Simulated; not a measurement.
# I: further runs on a relaxed guess, part 2 of 4

Aim: for this structure of I, compute bands, density of states and charges, tighten the relaxation, test it by its phonons and repeat the electronic structure at other levels of theory.

DFT PBE, scalar-relativistic, plane waves, PAW. The steps go on from the part before.

**5. A stricter relaxation, on the response runs' mesh and smearing**

Input file input.yaml:

```yaml
crystal:
  lattice:
    - [2.2896342672, -2.2896342672, 0.0]
    - [2.2896342672, 2.2896342672, 0.0]
    - [0.0, 0.0, 23.8]
  atoms:
    - { symbol: I, position: [0.0, 0.0, 0.2941176471] }
  periodic: [true, true, false]
basis:
  ecutwfc: 420
kpoints:
  mp_grid: { grid: [18, 18, 1] }
hamiltonian:
  xc: pbe
scf:
  occupations: { method: fermi_dirac, width: 0.15 }
output:
  forces: true
  stress: true
  eigenvalues: true
  write_density: true
  write_potential: true
  elf: true
  volumetric_format: npy
relax:
  adjacent_minimum: "off"
  f_tol: 0.001
  max_steps: 60
  cell: { stress_2d_tol: 0.005 }
```

Run with:

```console
$ dft run input.yaml --threads 1 --pin off --max-ram 2048MiB --backend cpu --events-out ev --progress --plain --runs-dir out
```

Output:

```text
Warning: RAYON_NUM_THREADS=1 ignored (pool sized by the plan → 1); use --threads N
band count auto-derived: 14 (N_el = 17.0; filled up to band 9; 13 by the electrons, moments and atoms)
Engine: dft, aarch64-unknown-linux-gnu
Pseudopotentials: kind: paw
Pseudopotential: I, paw, valence charge 17, recommended cutoff 420 eV (normal), I.paw
Functional definition: PBE
  parameter kappa = 0.804
  parameter beta = 0.06672455060314922
  exchange = pbe_x(kappa = kappa, mu = beta*pi^2/3)
  correlation = pbe_c(beta = beta)
Crystal: 1 atoms, lattice volume = 249.539 Å³
Basis set: ecut = 420 eV, 4927 PW (Γ), exchange–correlation on 48×48×320 points (8 copies of the dense FFT grid, shifted against one another)
Bands: 14, of which v1, the nominal top of the filled ones, is band 9 counted from 1 (8 counted from 0)
Symmetry: 16 space group operations
Space group: P4/mmm (ITA 123), of the structure as read, at distance tolerance 6.3e-5 Å
k-points: 55 of 324
Non-local potential: I, projectors of the file, l = 0: 2, l = 1: 2, l = 2: 2, l = 3: 2
PAW form: soft (Blöchl's): semilocal exchange-correlation on the pseudo side does not see the compensation charge
PAW one-centre angular grid: I, 590 points (default); XC on 64 Gauss nodes
Initial density: superposition of atomic densities (neutral atoms: chi_scale 0, normalization atom), corrected by the library's trained network
Initial wavefunctions: pseudopotential atomic-orbital guess
Functional: x = pbe(κ = 0.804, μ = 0.2195149727645171), c = pbe(β = 0.06672455060314922)
SCF iter   1: F=—  HF=-7512.817220 eV  |F-HF|=—  |Δ(HF+E_count)|=         —  Δρ=3.10e-4  dr2=3.13e-4  ethr=1.77e-3  ⟨swp⟩=11.7  Hψ=6990  notcnv=0
preconditioner: auto → LDOS  [metal: Δε(μ)=0.160 eV  Ē_g=11.897 eV  σ=0.150 eV  W_gap=0.25  n_scr=12 (ndim 8)  ℏωp=6.2 eV  f_vac=0.805  D(μ)=0.56/eV (n_scr^D=4)  β→1.0]
SCF iter   2: F=—  HF=-7512.818546 eV  |F-HF|=—  |Δ(HF+E_count)|=   1.33e-3  Δρ=2.26e-4  dr2=7.00e-5  ethr=1.84e-6  ⟨swp⟩=4.1  Hψ=2489  notcnv=0  defer=54
SCF iter   3: F=—  HF=-7512.818510 eV  |F-HF|=—  |Δ(HF+E_count)|=   3.55e-5  Δρ=5.39e-5  dr2=7.04e-6  ethr=4.12e-7  ⟨swp⟩=2.7  Hψ=1346  notcnv=0  defer=54
iter 4 did not close the SCF: its close was put off for the readings that it lacked (scf_convergence_deferred on its scf_iter line)
SCF iter   4: F=-7512.818508 eV  HF=-7512.818508 eV  |F-HF|=3.55e-7  |Δ(HF+E_count)|=   2.06e-6  Δρ=6.65e-6  dr2=9.75e-8  ethr=4.14e-8  ⟨swp⟩=3.0  Hψ=1441  notcnv=0  defer=54
iter 5 did not close the SCF: its close was put off for the readings that it lacked (scf_convergence_deferred on its scf_iter line)
SCF iter   5: F=-7512.818508 eV  HF=-7512.818508 eV  |F-HF|=2.90e-8  |Δ(HF+E_count)|=   3.22e-7  Δρ=1.67e-6  dr2=4.23e-9  ethr=5.73e-10  ⟨swp⟩=3.5  Hψ=1209  notcnv=0  defer=54
iter 6 did not close the SCF: its close was put off until two iterations running show no level that it waits for move by more than its bar (scf_convergence_deferred on its scf_iter line)
SCF iter   6: F=-7512.818508 eV  HF=-7512.818508 eV  |F-HF|=3.25e-9  |Δ(HF+E_count)|=   2.63e-8  Δρ=3.16e-7  dr2=2.56e-10  ethr=2.49e-11  ⟨swp⟩=21.0  Hψ=7733  notcnv=0
iter 7 did not close the SCF: its close was put off until two iterations running show no level that it waits for move by more than its bar (scf_convergence_deferred on its scf_iter line)
SCF iter   7: F=-7512.818508 eV  HF=-7512.818508 eV  |F-HF|=6.82e-11  |Δ(HF+E_count)|=   3.24e-9  Δρ=5.29e-8  dr2=9.82e-12  ethr=1.51e-12  ⟨swp⟩=8.2  Hψ=4505  notcnv=0
SCF iter   8: F=-7512.818508 eV  HF=-7512.818508 eV  |F-HF|=5.46e-12  |Δ(HF+E_count)|=  7.19e-11  Δρ=6.07e-9  dr2=1.23e-13  ethr=1.00e-12  ⟨swp⟩=7.6  Hψ=3972  notcnv=0
SCF 1 converged in 8 iterations: F = -7512.818508 eV  dr2 = 1.23e-13
relax step   1: F+E_penalty+E_count = -7512.81850849 eV  Δ(F+E_penalty+E_count) = +0.000e0 eV  max|allowed force component| = 0.000e0 eV/Å  Δτ_max = 0.0000 Å  P = +0.058 N/m  Ω = 249.539 Å³  fix = [c, alpha, beta]  reactions: c +0.000 N/m  (8 SCF iters, dr2 threshold 1.00e-7 eV, accepted)
Crystal: 1 atoms, lattice volume = 249.859 Å³
Basis set: ecut = 420 eV, 4943 PW (Γ), exchange–correlation on 48×48×320 points (8 copies of the dense FFT grid, shifted against one another)
Initial density: handed on by an earlier stage of this run
Initial wavefunctions: those handed on with the density
iter 1 solved again at ethr=1.44e-8 eV; its pass at ethr=3.10e-3 eV (dr2=2.45e-6 eV) is discarded
SCF iter   1: F=—  HF=-7512.818540 eV  |F-HF|=—  |Δ(HF+E_count)|=         —  Δρ=9.79e-6  dr2=4.41e-7  ethr=1.44e-8  ⟨swp⟩=4.3  Hψ=6399  notcnv=0
preconditioner: auto → LDOS  [metal: Δε(μ)=0.159 eV  Ē_g=11.962 eV  σ=0.150 eV  W_gap=0.25  n_scr=12 (ndim 8)  ℏωp=6.2 eV  f_vac=0.805  D(μ)=0.56/eV (n_scr^D=4)  β→1.0]
SCF iter   2: F=—  HF=-7512.818540 eV  |F-HF|=—  |Δ(HF+E_count)|=   4.87e-9  Δρ=3.48e-6  dr2=2.94e-8  ethr=2.59e-9  ⟨swp⟩=3.7  Hψ=1411  notcnv=0
iter 3 did not close the SCF: its close was put off until two iterations running show no level that it waits for move by more than its bar (scf_convergence_deferred on its scf_iter line)
SCF iter   3: F=-7512.818540 eV  HF=-7512.818540 eV  |F-HF|=4.01e-9  |Δ(HF+E_count)|=   7.73e-8  Δρ=1.13e-6  dr2=3.74e-9  ethr=4.88e-11  ⟨swp⟩=16.4  Hψ=6865  notcnv=0
iter 4 did not close the SCF: its close was put off until two iterations running show no level that it waits for move by more than its bar (scf_convergence_deferred on its scf_iter line)
SCF iter   4: F=-7512.818540 eV  HF=-7512.818540 eV  |F-HF|=8.48e-10  |Δ(HF+E_count)|=   4.83e-9  Δρ=2.01e-7  dr2=1.80e-10  ethr=2.20e-11  ⟨swp⟩=9.5  Hψ=5062  notcnv=0
iter 5 did not close the SCF: its close was put off until two iterations running show no level that it waits for move by more than its bar (scf_convergence_deferred on its scf_iter line)
SCF iter   5: F=-7512.818540 eV  HF=-7512.818540 eV  |F-HF|=7.73e-11  |Δ(HF+E_count)|=  8.29e-10  Δρ=3.01e-8  dr2=3.52e-12  ethr=1.06e-12  ⟨swp⟩=7.6  Hψ=4432  notcnv=0
SCF iter   6: F=-7512.818540 eV  HF=-7512.818540 eV  |F-HF|=1.46e-11  |Δ(HF+E_count)|=  6.28e-11  Δρ=2.47e-9  dr2=2.01e-14  ethr=1.00e-12  ⟨swp⟩=6.5  Hψ=3768  notcnv=0
SCF 2 converged in 6 iterations: F = -7512.818540 eV  dr2 = 2.01e-14
relax step   2: F+E_penalty+E_count = -7512.81853967 eV  Δ(F+E_penalty+E_count) = -3.118e-5 eV  max|allowed force component| = 0.000e0 eV/Å  Δτ_max = 0.0000 Å  P = +0.031 N/m  Ω = 249.859 Å³  energy of the carried Pulay correction = -5.779e-6 eV  fix = [c, alpha, beta]  reactions: c +0.000 N/m  (6 SCF iters, accepted)
Crystal: 1 atoms, lattice volume = 250.221 Å³
iter 1 solved again at ethr=1.83e-8 eV; its pass at ethr=3.10e-3 eV (dr2=3.11e-6 eV) is discarded
SCF iter   1: F=—  HF=-7512.818544 eV  |F-HF|=—  |Δ(HF+E_count)|=         —  Δρ=1.10e-5  dr2=5.57e-7  ethr=1.83e-8  ⟨swp⟩=4.2  Hψ=6396  notcnv=0
preconditioner: auto → LDOS  [metal: Δε(μ)=0.159 eV  Ē_g=11.958 eV  σ=0.150 eV  W_gap=0.25  n_scr=12 (ndim 8)  ℏωp=6.2 eV  f_vac=0.805  D(μ)=0.56/eV (n_scr^D=4)  β→1.0]
SCF iter   2: F=—  HF=-7512.818548 eV  |F-HF|=—  |Δ(HF+E_count)|=   3.23e-6  Δρ=3.91e-6  dr2=3.71e-8  ethr=3.28e-9  ⟨swp⟩=3.7  Hψ=1418  notcnv=0
SCF iter   3: F=—  HF=-7512.818548 eV  |F-HF|=—  |Δ(HF+E_count)|=   9.08e-8  Δρ=1.28e-6  dr2=4.83e-9  ethr=2.18e-10  ⟨swp⟩=2.9  Hψ=1382  notcnv=0
iter 4 did not close the SCF: its close was put off until two iterations running show no level that it waits for move by more than its bar (scf_convergence_deferred on its scf_iter line)
SCF iter   4: F=-7512.818548 eV  HF=-7512.818548 eV  |F-HF|=1.01e-9  |Δ(HF+E_count)|=   5.52e-9  Δρ=2.18e-7  dr2=2.11e-10  ethr=1.37e-11  ⟨swp⟩=15.3  Hψ=6271  notcnv=0
iter 5 did not close the SCF: its close was put off until two iterations running show no level that it waits for move by more than its bar (scf_convergence_deferred on its scf_iter line)
SCF iter   5: F=-7512.818548 eV  HF=-7512.818548 eV  |F-HF|=9.46e-11  |Δ(HF+E_count)|=  9.62e-10  Δρ=3.51e-8  dr2=4.85e-12  ethr=1.24e-12  ⟨swp⟩=7.7  Hψ=4400  notcnv=0
SCF iter   6: F=-7512.818548 eV  HF=-7512.818548 eV  |F-HF|=9.09e-12  |Δ(HF+E_count)|=  8.37e-11  Δρ=3.24e-9  dr2=3.48e-14  ethr=1.00e-12  ⟨swp⟩=6.6  Hψ=3674  notcnv=0
SCF 3 converged in 6 iterations: F = -7512.818548 eV  dr2 = 3.48e-14
relax step   3: F+E_penalty+E_count = -7512.81854773 eV  Δ(F+E_penalty+E_count) = -8.057e-6 eV  max|allowed force component| = 0.000e0 eV/Å  Δτ_max = 0.0000 Å  P = +0.000 N/m  Ω = 250.221 Å³  energy of the carried Pulay correction = -1.230e-5 eV  fix = [c, alpha, beta]  reactions: c +0.000 N/m  (6 SCF iters, accepted)
Initial wavefunctions: pseudopotential atomic-orbital guess (no wavefunctions were taken with the density)
iter 1 solved again at ethr=4.53e-7 eV; its pass at ethr=3.10e-3 eV (dr2=7.70e-5 eV) is discarded
SCF iter   1: F=—  HF=-7512.816581 eV  |F-HF|=—  |Δ(HF+E_count)|=         —  Δρ=8.07e-5  dr2=3.36e-7  ethr=4.53e-7  ⟨swp⟩=6.0  Hψ=10098  notcnv=0
preconditioner: auto → LDOS  [metal: Δε(μ)=0.159 eV  Ē_g=11.845 eV  σ=0.150 eV  W_gap=0.25  n_scr=12 (ndim 8)  ℏωp=6.2 eV  f_vac=0.805  D(μ)=0.56/eV (n_scr^D=4)  β→1.0]
SCF iter   2: F=—  HF=-7512.818559 eV  |F-HF|=—  |Δ(HF+E_count)|=   1.98e-3  Δρ=5.87e-7  dr2=1.46e-9  ethr=1.98e-9  ⟨swp⟩=3.8  Hψ=1885  notcnv=0  defer=3
SCF iter   3: F=—  HF=-7512.818559 eV  |F-HF|=—  |Δ(HF+E_count)|=   4.36e-7  Δρ=1.04e-7  dr2=3.77e-11  ethr=8.62e-12  ⟨swp⟩=3.7  Hψ=1590  notcnv=0  defer=3
SCF iter   4: F=—  HF=-7512.818559 eV  |F-HF|=—  |Δ(HF+E_count)|=  5.29e-10  Δρ=4.86e-8  dr2=5.21e-12  ethr=2.22e-13 (applied; sched 1.00e-12)  ⟨swp⟩=3.0  Hψ=1505  notcnv=0  defer=5
SCF iter   5: F=—  HF=-7512.818559 eV  |F-HF|=—  |Δ(HF+E_count)|=  3.37e-11  Δρ=8.25e-9  dr2=2.49e-13  ethr=3.07e-14 (applied; sched 1.00e-12)  ⟨swp⟩=2.9  Hψ=1503  notcnv=0  defer=7
SCF iter   6: F=-7512.818559 eV  HF=-7512.818559 eV  |F-HF|=3.46e-11  |Δ(HF+E_count)|=  1.72e-10  Δρ=2.58e-9  dr2=2.63e-14  ethr=1.00e-12  ⟨swp⟩=13.1  Hψ=4526  notcnv=0
SCF 4 converged in 6 iterations: F = -7512.818559 eV  dr2 = 2.63e-14
relax step   4: F+E_penalty+E_count = -7512.81855942 eV  Δ(F+E_penalty+E_count) = -1.169e-5 eV  max|allowed force component| = 0.000e0 eV/Å  Δτ_max = 0.0000 Å  P = +0.000 N/m  Ω = 250.221 Å³  fix = [c, alpha, beta]  reactions: c +0.000 N/m  stress off target by 2.02e-4 N/m on what of the cell is left free  SCF on the basis re-selected at this cell (its energy is not comparable with the rows above)  (6 SCF iters)
basis re-selected at this cell: Δ(F+E_penalty+E_count) = -1.169e-5 eV, ΔP = -0.000 N/m vs the last step (what re-selecting the basis moved, of the pressure what is left beyond the Pulay correction that the steps carried, after the strain that the cell walked since its last selection, with what the two solves' SCF thresholds leave and, on support functions, any second-order correction that the steps lacked; it is no measure of the basis error at this ecutwfc). This SCF's stress stands 2.02e-4 N/m from its target on what of the cell is left free (relax.cell.stress_2d_tol is 5.00e-3 N/m) and its largest allowed force component is 0.00e0 eV/Å (relax.f_tol is 1.00e-3 eV/Å): within both
SCF converged after 6 iterations
Free energy (F): -7512.818559 eV
Harris-Foulkes:  -7512.818559 eV  (|F-HF|=3.46e-11)
Internal energy: -7512.776684 eV  (E = F + TS)
E sigma→0 (E₀):  -7512.797622 eV
Entropy (-TS):   -0.041876 eV (-41.876 meV/atom)
Fermi energy:    -5.570279 eV
--- Per-component energies (eV) ---
  E_band       = -582.141040
  E_kinetic    = 188.039632
  E_local      = -14988.488406  (includes V_loc(G=0)·N_el)
  E_nonlocal   = -92.341686
  E_hartree    = 7425.715069
  E_xc         = -127.624347
  E_vxc        = -127.900604  (∫ρ·V_xc dr)
  E_paw        = -4814.139230  (= ΣΔE_a)
  E_vpaw       = -412.880119  (= ΣTr[D̂ρ^β])
  E_aug_tail   = -0.000011  (compensation charges beyond the density's cutoff)
  E_ewald      = 4896.062296
  E_smearing   = -0.041876  (= −TS)
  E_closure    = 0.000000  (closes the sum)
  Σ components = -7512.818559   (vs F -7512.818559, Δ=0.00e0)
--- Forces (eV/Å), atoms counted from 1 ---
  atom   1  I     -0.00000000     0.00000000     0.00000000
  max |Σ_I F_I| component: 1.89e-29 eV/Å
--- 2D stress c σ (N/m, compression-positive) ---
        0.000202      -0.000000       0.000000
       -0.000000       0.000202       0.000000
        0.000000       0.000000       0.000000
  P = ½ c Tr σ = 0.0002 N/m
--- Band table (eV; the first three rows and the last of 55) ---
  k-point 0: bands = ["-50.8086", "-50.7886", "-50.5843", "-50.5843", "-50.5248", "-19.1628", "-8.5271", "-4.7583", "-4.7583", "-1.1694 (-1.1696°)", "-0.2042 (-0.2225°)", "0.5168", "0.8713", "1.7728"]
  k-point 1: bands = ["-50.8080", "-50.7888", "-50.5845", "-50.5843", "-50.5246", "-19.1331", "-8.4965", "-5.0655", "-4.7337", "-1.1217 (-1.1219°)", "-0.1637 (-0.1816°)", "0.5618", "0.9123", "1.8915"]
  k-point 2: bands = ["-50.8064", "-50.7893", "-50.5850", "-50.5843", "-50.5240", "-19.0457", "-8.4066", "-5.8213", "-4.6618", "-0.9851 (-0.9853°)", "-0.0438 (-0.0604°)", "0.6949", "1.0335", "2.0234"]
  k-point 54: bands = ["-50.8004", "-50.7712", "-50.5898", "-50.5898", "-50.5113", "-16.5993", "-9.3773", "-9.3773", "-6.0648", "-1.4173", "2.0763", "2.0763", "4.4300", "4.9850"]
  ° read free of the cell's end (the report's vacuum.weakly_bound_levels)
--- Relaxed structure (3 steps of the walk, 3 accepted, 1 SCFs on fresh bases) ---
  F+E_penalty+E_count = -7512.81855942 eV   max|allowed force component| = 0.000e0 eV/Å   (the final SCF, on the basis selected at the relaxed cell)
  cell:  # Å, volume = 250.2210 Å³
    - [2.2927587542846557, -2.2927587542846557, 0.0]
    - [2.2927587542846557, 2.2927587542846557, 0.0]
    - [0.0, 0.0, 23.8]
  atoms:
    - { symbol: I, position: [0.0, 0.0, 0.2941176471] }
```

Wall time 51 s (1 thread of Arm Neoverse V2, shared host); peak memory 0.53 GiB.

Step by step:

```
step  energy from step 1 (eV/cell)  largest force component (eV/Å)  area (Å²)
   1                        0.0000                          0.0000     10.485
   2                        0.0000                          0.0000     10.498
   3                        0.0000                          0.0000     10.513
   4                       -0.0001                          0.0000     10.513
```

Step 1 is the start. The plane-wave basis is chosen anew at step 4, where the geometry repeats and the energy can jump.

```
                                                 before            after
                                 a (Å)            3.238            3.242
                                 b (Å)            3.238            3.242
                                 γ (°)             90.0             90.0
                        area (Å²/atom)            10.48            10.51
thickness between outermost nuclei (Å)             0.00             0.00
                 shortest distance (Å)            3.238            3.242
                           layer group  p4/mmm (No. 61)  p4/mmm (No. 61)
```

Density in a lattice plane of the grid's cell (edges 3.24 and 23.80 Å, at 0.000 of the third edge), which holds I.

Ten even steps from '0' (0.00 e/Å³) to '9' (17.53 e/Å³):
```
000000
000000
000000
000000
000000
000000
000000
000000
000000
000000
000000
000000
000000
920002
000000
000000
000000
000000
000000
000000
```
Columns run along the first of these edges and rows up along the second, over one cell in 6 and 20 even steps from the bottom left corner. Atoms in the plane (fractional): I at (0.00, 0.29).

ELF in the same plane.

Values, 12 rows by 6 columns:
```
0.00 0.00 0.00 0.00 0.00 0.00
0.00 0.00 0.00 0.00 0.00 0.00
0.00 0.00 0.00 0.00 0.00 0.00
0.00 0.00 0.00 0.00 0.00 0.00
0.00 0.00 0.00 0.00 0.00 0.00
0.00 0.00 0.00 0.00 0.00 0.00
0.10 0.05 0.01 0.00 0.01 0.05
0.72 0.75 0.64 0.18 0.64 0.75
0.77 0.79 0.61 0.15 0.61 0.79
0.06 0.03 0.01 0.00 0.01 0.03
0.00 0.00 0.00 0.00 0.00 0.00
0.00 0.00 0.00 0.00 0.00 0.00
```
Columns run along the first of these edges and rows up along the second, over one cell in 6 and 12 even steps from the bottom left corner. Atoms in the plane (fractional): I at (0.00, 0.29).

Both are smooth fields of the valence electrons: close to the nuclei they are not physical.

The highest ELF values outside the cores: 0.87 beside I, off the lines to its neighbours, 1.4 Å from I.

(Continued in part 3 of 4.)
